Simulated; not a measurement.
**AlAsH (doublet): PBE, r2SCAN, PBE0, B3LYP, wB97M-V, B2PLYP, RPA-PBE over vertical spin and charge gaps, cc-pVDZ**

Aim: run AlAsH (doublet) with these functionals over vertical spin and charge gaps, and hold them against the top wave-function level at the same points.

Method: cc-pVDZ, all electrons in the functionals, frozen cores in the correlation of double hybrids and RPA; program: unnamed code, Gaussian basis.

Plan: PBE, r2SCAN, PBE0, B3LYP, wB97M-V, B2PLYP, RPA-PBE, at charge 0, doublet; charge 0, quartet; charge 1, singlet; charge 1, triplet.

13 further runs of the same task are left out: 7 for a known fault of the program, 1 that didn't finish, 5 set aside as unsound or not needed.

### Step 1. What is computed

The geometry is a PBE0/def2-TZVP stationary point (not a proven minimum). No spin-orbit coupling is included. The filled d shell of As may be among the frozen orbitals whatever the setting's name suggests; the logs give the count.

3 atoms, charge 0, spin multiplicity 2.

Atoms are counted from 1 here; the program's logs count them from 0.

Bond lengths: Al1–As2 2.281 Å, As2–H3 1.561 Å. Angles: Al1–As2–H3 68.1°.

No dispersion term is added; wB97M-V holds VV10 nonlocal correlation. B3LYP takes the VWN-RPA correlation.

The geometry shown and the zero of energy belong to the point charge 0, doublet. The yardstick, RCCSDTQ, and other wave-function levels (R restricted, U unrestricted, valence and pair active spaces) come from earlier runs.

### Step 2. PBE, charge 0, doublet

The input, in.yaml:

```yaml
crystal:
  periodic: [false, false, false]
  atoms:
    - {symbol: Al, position_ang: [0.000000, -0.010984, 1.677500]}
    - {symbol: As, position_ang: [0.000000, -0.015337, -0.603790]}
    - {symbol: H, position_ang: [0.000000, 1.434043, -0.024416]}
basis:
  gaussian: {orbitals: cc-pVDZ}
magnetization: {spin_polarized: true, initial_magnetization: 1}
hamiltonian: {xc: {name: PBE}}
output: {orbitals: {seedname: orbitals}}
```

The run is started by

```sh
dft run in.yaml --threads 1 --pin off --events-out ev --progress --plain --max-ram 4096MiB --backend cpu
```

The log of the run (excerpt; [...] marks lines left out):

```text
Functional definition: PBE
  name "PBE"
  cite "Perdew, Burke & Ernzerhof, Phys. Rev. Lett. 77, 3865 (1996) doi:10.1103/PhysRevLett.77.3865"
  parent pbe
[...]
555 factors; integrals over basis functions are off by at most 9.3e-4 eV
[...]
mean field -67439.67012652 eV, -2478.3621648993 hartree, gradient 1.4e-5 eV, S^2 0.754797; 4 other end points of the search recorded, 0 dependent functions left out
reference -67439.67015497 eV, -2478.3621659449 hartree; 24, 23 occupied and 26, 27 virtual orbitals, 555 factors
Total energy: -67439.67015497 eV, -2478.3621659449 hartree
```

Wall time 2.4 s (1 thread of AMD EPYC 7R13, shared host).

From the report: ⟨S²⟩ of the determinant 0.755 (pure doublet: 0.75).

### Step 3. PBE, charge 0, quartet

in.yaml, as its differences from that of step 2:

```diff
@@ -8,3 +8,3 @@
   gaussian: {orbitals: cc-pVDZ}
-magnetization: {spin_polarized: true, initial_magnetization: 1}
+magnetization: {spin_polarized: true, initial_magnetization: 3}
 hamiltonian: {xc: {name: PBE}}
```

Launched as before.

The log of the run (excerpt; [...] marks lines left out):

```text
Functional definition: PBE
  name "PBE"
  cite "Perdew, Burke & Ernzerhof, Phys. Rev. Lett. 77, 3865 (1996) doi:10.1103/PhysRevLett.77.3865"
  parent pbe
[...]
555 factors; integrals over basis functions are off by at most 9.3e-4 eV
[...]
mean field -67437.34178876 eV, -2478.2766000647 hartree, gradient 4.6e-6 eV, S^2 3.753701; 5 other end points of the search recorded, 0 dependent functions left out
reference -67437.34181992 eV, -2478.2766012100 hartree; 25, 22 occupied and 25, 28 virtual orbitals, 555 factors
Total energy: -67437.34181992 eV, -2478.2766012100 hartree
```

It took 4 s on 1 thread of AMD EPYC 7R13, shared host; peak memory 0.27 GiB.

From the report: ⟨S²⟩ of the determinant 3.754 (pure quartet: 3.75).

From charge 0, doublet: +53.7 kcal/mol.

### Step 4. PBE, charge 1, singlet

in.yaml, as its differences from that of step 3:

```diff
@@ -8,3 +8,4 @@
   gaussian: {orbitals: cc-pVDZ}
-magnetization: {spin_polarized: true, initial_magnetization: 3}
+total_charge: 1
+magnetization: {spin_polarized: true, initial_magnetization: 0}
 hamiltonian: {xc: {name: PBE}}
```

Same command.

The log of the run (excerpt; [...] marks lines left out):

```text
Functional definition: PBE
  name "PBE"
  cite "Perdew, Burke & Ernzerhof, Phys. Rev. Lett. 77, 3865 (1996) doi:10.1103/PhysRevLett.77.3865"
  parent pbe
[...]
555 factors; integrals over basis functions are off by at most 9.3e-4 eV
[...]
mean field -67431.72986769 eV, -2478.0703657694 hartree, gradient 6.6e-6 eV, S^2 1.006511; 7 other end points of the search recorded, 0 dependent functions left out
reference -67431.72989869 eV, -2478.0703669086 hartree; 23, 23 occupied and 27, 27 virtual orbitals, 555 factors
Total energy: -67431.72989869 eV, -2478.0703669086 hartree
```

Wall time 4.5 s (1 thread of AMD EPYC 7R13, shared host); peak memory 0.27 GiB.

From the report: ⟨S²⟩ of the determinant 1.007 (pure singlet: 0.00). The determinant is far from a pure spin state, so its energy mixes those of several spin states (harmless only where they are near-degenerate, as at dissociation).

From charge 0, doublet: +183.1 kcal/mol.

### Step 5. PBE, charge 1, triplet

in.yaml, as its differences from that of step 4:

```diff
@@ -9,3 +9,3 @@
 total_charge: 1
-magnetization: {spin_polarized: true, initial_magnetization: 0}
+magnetization: {spin_polarized: true, initial_magnetization: 2}
 hamiltonian: {xc: {name: PBE}}
```

The command is unchanged.

The log of the run (excerpt; [...] marks lines left out):

```text
Functional definition: PBE
  name "PBE"
  cite "Perdew, Burke & Ernzerhof, Phys. Rev. Lett. 77, 3865 (1996) doi:10.1103/PhysRevLett.77.3865"
  parent pbe
[...]
555 factors; integrals over basis functions are off by at most 9.3e-4 eV
[...]
mean field -67431.88301091 eV, -2478.0759936789 hartree, gradient 2.6e-5 eV, S^2 2.004909; 0 other end points of the search recorded, 0 dependent functions left out
reference -67431.88304309 eV, -2478.0759948617 hartree; 24, 22 occupied and 26, 28 virtual orbitals, 555 factors
Total energy: -67431.88304309 eV, -2478.0759948617 hartree
```

It took 1.2 s on 1 thread of AMD EPYC 7R13, shared host; peak memory 0.27 GiB.

From the report: ⟨S²⟩ of the determinant 2.005 (pure triplet: 2.00).

From charge 0, doublet: +179.6 kcal/mol.

### Step 6. r2SCAN, charge 0, doublet

The input, in.yaml:

```yaml
crystal:
  periodic: [false, false, false]
  atoms:
    - {symbol: Al, position_ang: [0.000000, -0.010984, 1.677500]}
    - {symbol: As, position_ang: [0.000000, -0.015337, -0.603790]}
    - {symbol: H, position_ang: [0.000000, 1.434043, -0.024416]}
basis:
  gaussian: {orbitals: cc-pVDZ}
magnetization: {spin_polarized: true, initial_magnetization: 1}
hamiltonian: {xc: {name: r2SCAN}}
output: {forces: true}
```

The command is unchanged.

The log of the run:

```text
Functional definition: r2SCAN
  name "r2SCAN"
  cite "Furness, Kaplan, Ning, Perdew & Sun, J. Phys. Chem. Lett. 11, 8208 (2020) doi:10.1021/acs.jpclett.0c02405"
  cite "Furness, Kaplan, Ning, Perdew & Sun, J. Phys. Chem. Lett. 11, 9248 (2020) doi:10.1021/acs.jpclett.0c03077"
  parent r2scan
  parameter k0 = 0.174
  parameter k1 = 0.065
  parameter a1 = 4.9479
  exchange = r2scan_x(k0 = k0, k1 = k1, a1 = a1)
  correlation = r2scan_c
555 factors; integrals over basis functions are off by at most 9.3e-4 eV
mean field evaluation 1: about -67449.4429 eV, gradient 1.3e1 eV
mean field evaluation 2: about -67433.2623 eV, gradient 4.1e1 eV
mean field evaluation 4: about -67451.3471 eV, gradient 2.7e0 eV
mean field evaluation 8: about -67451.4183 eV, gradient 6.8e-2 eV
mean field evaluation 16: about -67451.4185 eV, gradient 1.3e-4 eV
mean field evaluation 32: about -67451.3118 eV, gradient 6.4e-1 eV
mean field -67451.41849389 eV, -2478.7939094370 hartree, gradient 2.7e-5 eV, S^2 0.761749; 6 other end points of the search recorded, 0 dependent functions left out
the calculation of the forces begins
reference -67451.41850493 eV, -2478.7939098425 hartree; 24, 23 occupied and 26, 27 virtual orbitals, 555 factors
Total energy: -67451.41850493 eV, -2478.7939098425 hartree
Atom 0 at     0.000000    -0.010984     1.677500 Å, force     0.000000    -0.025198     0.127501 eV/Å
Atom 1 at     0.000000    -0.015337    -0.603790 Å, force    -0.000000    -0.053595    -0.118952 eV/Å
Atom 2 at     0.000000     1.434043    -0.024416 Å, force     0.000000     0.078793    -0.008550 eV/Å
Dipole moment:    -0.000000     0.024579     0.446899 e Å
```

Run time: 6.5 s. Hardware: 1 thread of AMD EPYC 7R13, shared host.

From the report: ⟨S²⟩ of the determinant 0.762 (pure doublet: 0.75).

### Step 7. r2SCAN, charge 0, quartet

in.yaml, as its differences from that of step 6:

```diff
@@ -8,4 +8,3 @@
   gaussian: {orbitals: cc-pVDZ}
-magnetization: {spin_polarized: true, initial_magnetization: 1}
+magnetization: {spin_polarized: true, initial_magnetization: 3}
 hamiltonian: {xc: {name: r2SCAN}}
-output: {forces: true}
```

The command is unchanged.

The log of the run (excerpt; [...] marks lines left out):

```text
Functional definition: r2SCAN
  name "r2SCAN"
  cite "Furness, Kaplan, Ning, Perdew & Sun, J. Phys. Chem. Lett. 11, 8208 (2020) doi:10.1021/acs.jpclett.0c02405"
  cite "Furness, Kaplan, Ning, Perdew & Sun, J. Phys. Chem. Lett. 11, 9248 (2020) doi:10.1021/acs.jpclett.0c03077"
  parent r2scan
[...]
555 factors; integrals over basis functions are off by at most 9.3e-4 eV
[...]
mean field -67449.21141381 eV, -2478.7128007399 hartree, gradient 9.5e-6 eV, S^2 3.758231; 7 other end points of the search recorded, 0 dependent functions left out
reference -67449.21142553 eV, -2478.7128011707 hartree; 25, 22 occupied and 25, 28 virtual orbitals, 555 factors
Total energy: -67449.21142553 eV, -2478.7128011707 hartree
```

Wall time 18 s (1 thread of AMD EPYC 7R13, shared host); peak memory 0.27 GiB.

From the report: ⟨S²⟩ of the determinant 3.758 (pure quartet: 3.75).

From charge 0, doublet: +50.9 kcal/mol.

### Step 8. r2SCAN, charge 1, singlet

in.yaml, as its differences from that of step 7:

```diff
@@ -8,3 +8,4 @@
   gaussian: {orbitals: cc-pVDZ}
-magnetization: {spin_polarized: true, initial_magnetization: 3}
+total_charge: 1
+magnetization: {spin_polarized: true, initial_magnetization: 0}
 hamiltonian: {xc: {name: r2SCAN}}
```

The command is unchanged.

The log of the run (excerpt; [...] marks lines left out):

```text
Functional definition: r2SCAN
  name "r2SCAN"
  cite "Furness, Kaplan, Ning, Perdew & Sun, J. Phys. Chem. Lett. 11, 8208 (2020) doi:10.1021/acs.jpclett.0c02405"
  cite "Furness, Kaplan, Ning, Perdew & Sun, J. Phys. Chem. Lett. 11, 9248 (2020) doi:10.1021/acs.jpclett.0c03077"
  parent r2scan
[...]
555 factors; integrals over basis functions are off by at most 9.3e-4 eV
[...]
mean field -67443.50525464 eV, -2478.5031032583 hartree, gradient 9.7e-6 eV, S^2 1.014757; 6 other end points of the search recorded, 0 dependent functions left out
reference -67443.50526644 eV, -2478.5031036918 hartree; 23, 23 occupied and 27, 27 virtual orbitals, 555 factors
Total energy: -67443.50526644 eV, -2478.5031036918 hartree
```

It took 11 s on 1 thread of AMD EPYC 7R13, shared host; peak memory 0.27 GiB.

From the report: ⟨S²⟩ of the determinant 1.015 (pure singlet: 0.00). The determinant is far from a pure spin state, so its energy mixes those of several spin states (harmless only where they are near-degenerate, as at dissociation).

From charge 0, doublet: +182.5 kcal/mol.

### Step 9. r2SCAN, charge 1, triplet

in.yaml, as its differences from that of step 8:

```diff
@@ -9,3 +9,3 @@
 total_charge: 1
-magnetization: {spin_polarized: true, initial_magnetization: 0}
+magnetization: {spin_polarized: true, initial_magnetization: 2}
 hamiltonian: {xc: {name: r2SCAN}}
```

Launched as before.

The log of the run (excerpt; [...] marks lines left out):

```text
Functional definition: r2SCAN
  name "r2SCAN"
  cite "Furness, Kaplan, Ning, Perdew & Sun, J. Phys. Chem. Lett. 11, 8208 (2020) doi:10.1021/acs.jpclett.0c02405"
  cite "Furness, Kaplan, Ning, Perdew & Sun, J. Phys. Chem. Lett. 11, 9248 (2020) doi:10.1021/acs.jpclett.0c03077"
  parent r2scan
[...]
555 factors; integrals over basis functions are off by at most 9.3e-4 eV
[...]
mean field -67443.63211493 eV, -2478.5077652878 hartree, gradient 5.7e-5 eV, S^2 2.011530; 0 other end points of the search recorded, 0 dependent functions left out
reference -67443.63212671 eV, -2478.5077657207 hartree; 24, 22 occupied and 26, 28 virtual orbitals, 555 factors
Total energy: -67443.63212671 eV, -2478.5077657207 hartree
```

Wall time 2.7 s (1 thread of AMD EPYC 7R13, shared host); peak memory 0.27 GiB.

From the report: ⟨S²⟩ of the determinant 2.012 (pure triplet: 2.00).

From charge 0, doublet: +179.6 kcal/mol.

### Step 10. PBE0, charge 0, doublet

in.yaml, as its differences from that of step 9:

```diff
@@ -8,4 +8,4 @@
   gaussian: {orbitals: cc-pVDZ}
-total_charge: 1
-magnetization: {spin_polarized: true, initial_magnetization: 2}
-hamiltonian: {xc: {name: r2SCAN}}
+magnetization: {spin_polarized: true, initial_magnetization: 1}
+hamiltonian: {xc: {name: PBE0}}
+output: {forces: true, orbitals: {seedname: orbitals}}
```

Launched as before.

The log of the run:

```text
Functional definition: PBE0
  name "PBE0"
  cite "Adamo & Barone, J. Chem. Phys. 110, 6158 (1999) doi:10.1063/1.478522"
  cite "Perdew, Burke & Ernzerhof, Phys. Rev. Lett. 77, 3865 (1996) doi:10.1103/PhysRevLett.77.3865"
  parent pbe
  parameter a = 0.25
  parameter kappa = 0.804
  parameter beta = 0.06672455060314922
  exchange = (1 - a)*pbe_x(kappa = kappa, mu = beta*pi^2/3) + a*exact_x
  correlation = pbe_c(beta = beta)
555 factors; integrals over basis functions are off by at most 9.3e-4 eV
mean field evaluation 1: about -67440.5496 eV, gradient 1.1e1 eV
mean field evaluation 2: about -67435.8586 eV, gradient 2.5e1 eV
mean field evaluation 4: about -67441.9673 eV, gradient 1.1e0 eV
mean field evaluation 8: about -67441.9961 eV, gradient 2.8e-2 eV
mean field evaluation 16: about -67441.9962 eV, gradient 5.6e-4 eV
mean field evaluation 32: about -67441.9031 eV, gradient 4.9e-1 eV
mean field -67441.99618166 eV, -2478.4476458491 hartree, gradient 6.3e-7 eV, S^2 0.759906; 1 other end points of the search recorded, 0 dependent functions left out
the calculation of the forces begins
reference -67441.99620291 eV, -2478.4476466300 hartree; 24, 23 occupied and 26, 27 virtual orbitals, 555 factors
Total energy: -67441.99620291 eV, -2478.4476466300 hartree
Atom 0 at     0.000000    -0.010984     1.677500 Å, force    -0.000000    -0.033105     0.204786 eV/Å
Atom 1 at     0.000000    -0.015337    -0.603790 Å, force     0.000000    -0.072647    -0.194337 eV/Å
Atom 2 at     0.000000     1.434043    -0.024416 Å, force    -0.000000     0.105752    -0.010449 eV/Å
Dipole moment:    -0.000000     0.016315     0.444227 e Å
```

Wall time 3.6 s (1 thread of AMD EPYC 7R13, shared host).

From the report: ⟨S²⟩ of the determinant 0.760 (pure doublet: 0.75).

The fields below are evaluated on a grid from the run's orbitals.

Frontier orbitals at PBE0/cc-pVDZ (alpha spin), with the share of their density that lies nearest to each atom:

```tsv
orbital	energy (eV)	lies on
HOMO-1	-6.40	Al1 57 %; As2 39 %
HOMO	-5.88	As2 65 %; Al1 23 %; H3 12 %
LUMO	-1.77	Al1 79 %; H3 14 %; As2 7 %
```

ELF in a plane through or near 3 of the atoms.

Ten even steps from '0' (0.00) to '9' (1.00):
```
0000000000000000000000000000
0000000000000000000000000000
0000000122221100000000000000
0000002345554321100000000000
0000125787766653322111110000
0000246887544565543333332000
0000257863354257654457787410
0000257752635357621137899730
0000246742556355223115999851
0000124553122252177733899973
0000012455555542168722999973
0000001258999953102127999972
0000001279999953222379999851
0000001379999952346899999730
0000000269999821135799986300
0000000147888510124677753100
0000000001232100001122100000
0000000000000000000000000000
0000000000000000000000000000
0000000000000000000000000000
```
The map spans 8.0 Å across and 6.8 Å up, centred on the molecule. Atoms in the plane (x, y in Å): Al1 (1.4, 0.0), As2 (-0.7, 0.8), H3 (-0.7, -0.8).

On the surface of density 0.002 e/bohr³ the electrostatic potential runs from -0.98 V near As2 to 1.85 V near Al1.

The spin density lies nearest to Al1 57 %; As2 38 %.

### Step 11. PBE0, charge 0, quartet

in.yaml, as its differences from that of step 10:

```diff
@@ -8,4 +8,4 @@
   gaussian: {orbitals: cc-pVDZ}
-magnetization: {spin_polarized: true, initial_magnetization: 1}
+magnetization: {spin_polarized: true, initial_magnetization: 3}
 hamiltonian: {xc: {name: PBE0}}
-output: {forces: true, orbitals: {seedname: orbitals}}
+output: {orbitals: {seedname: orbitals}}
```

Launched as before.

The log of the run (excerpt; [...] marks lines left out):

```text
Functional definition: PBE0
  name "PBE0"
  cite "Adamo & Barone, J. Chem. Phys. 110, 6158 (1999) doi:10.1063/1.478522"
  cite "Perdew, Burke & Ernzerhof, Phys. Rev. Lett. 77, 3865 (1996) doi:10.1103/PhysRevLett.77.3865"
  parent pbe
[...]
555 factors; integrals over basis functions are off by at most 9.3e-4 eV
[...]
mean field -67439.77743639 eV, -2478.3661084642 hartree, gradient 5.4e-6 eV, S^2 3.757009; 7 other end points of the search recorded, 0 dependent functions left out
reference -67439.77745926 eV, -2478.3661093047 hartree; 25, 22 occupied and 25, 28 virtual orbitals, 555 factors
Total energy: -67439.77745926 eV, -2478.3661093047 hartree
```

It took 8.5 s on 1 thread of AMD EPYC 7R13, shared host; peak memory 0.27 GiB.

From the report: ⟨S²⟩ of the determinant 3.757 (pure quartet: 3.75).

From charge 0, doublet: +51.2 kcal/mol.

(Continued in part 2 of 3.)
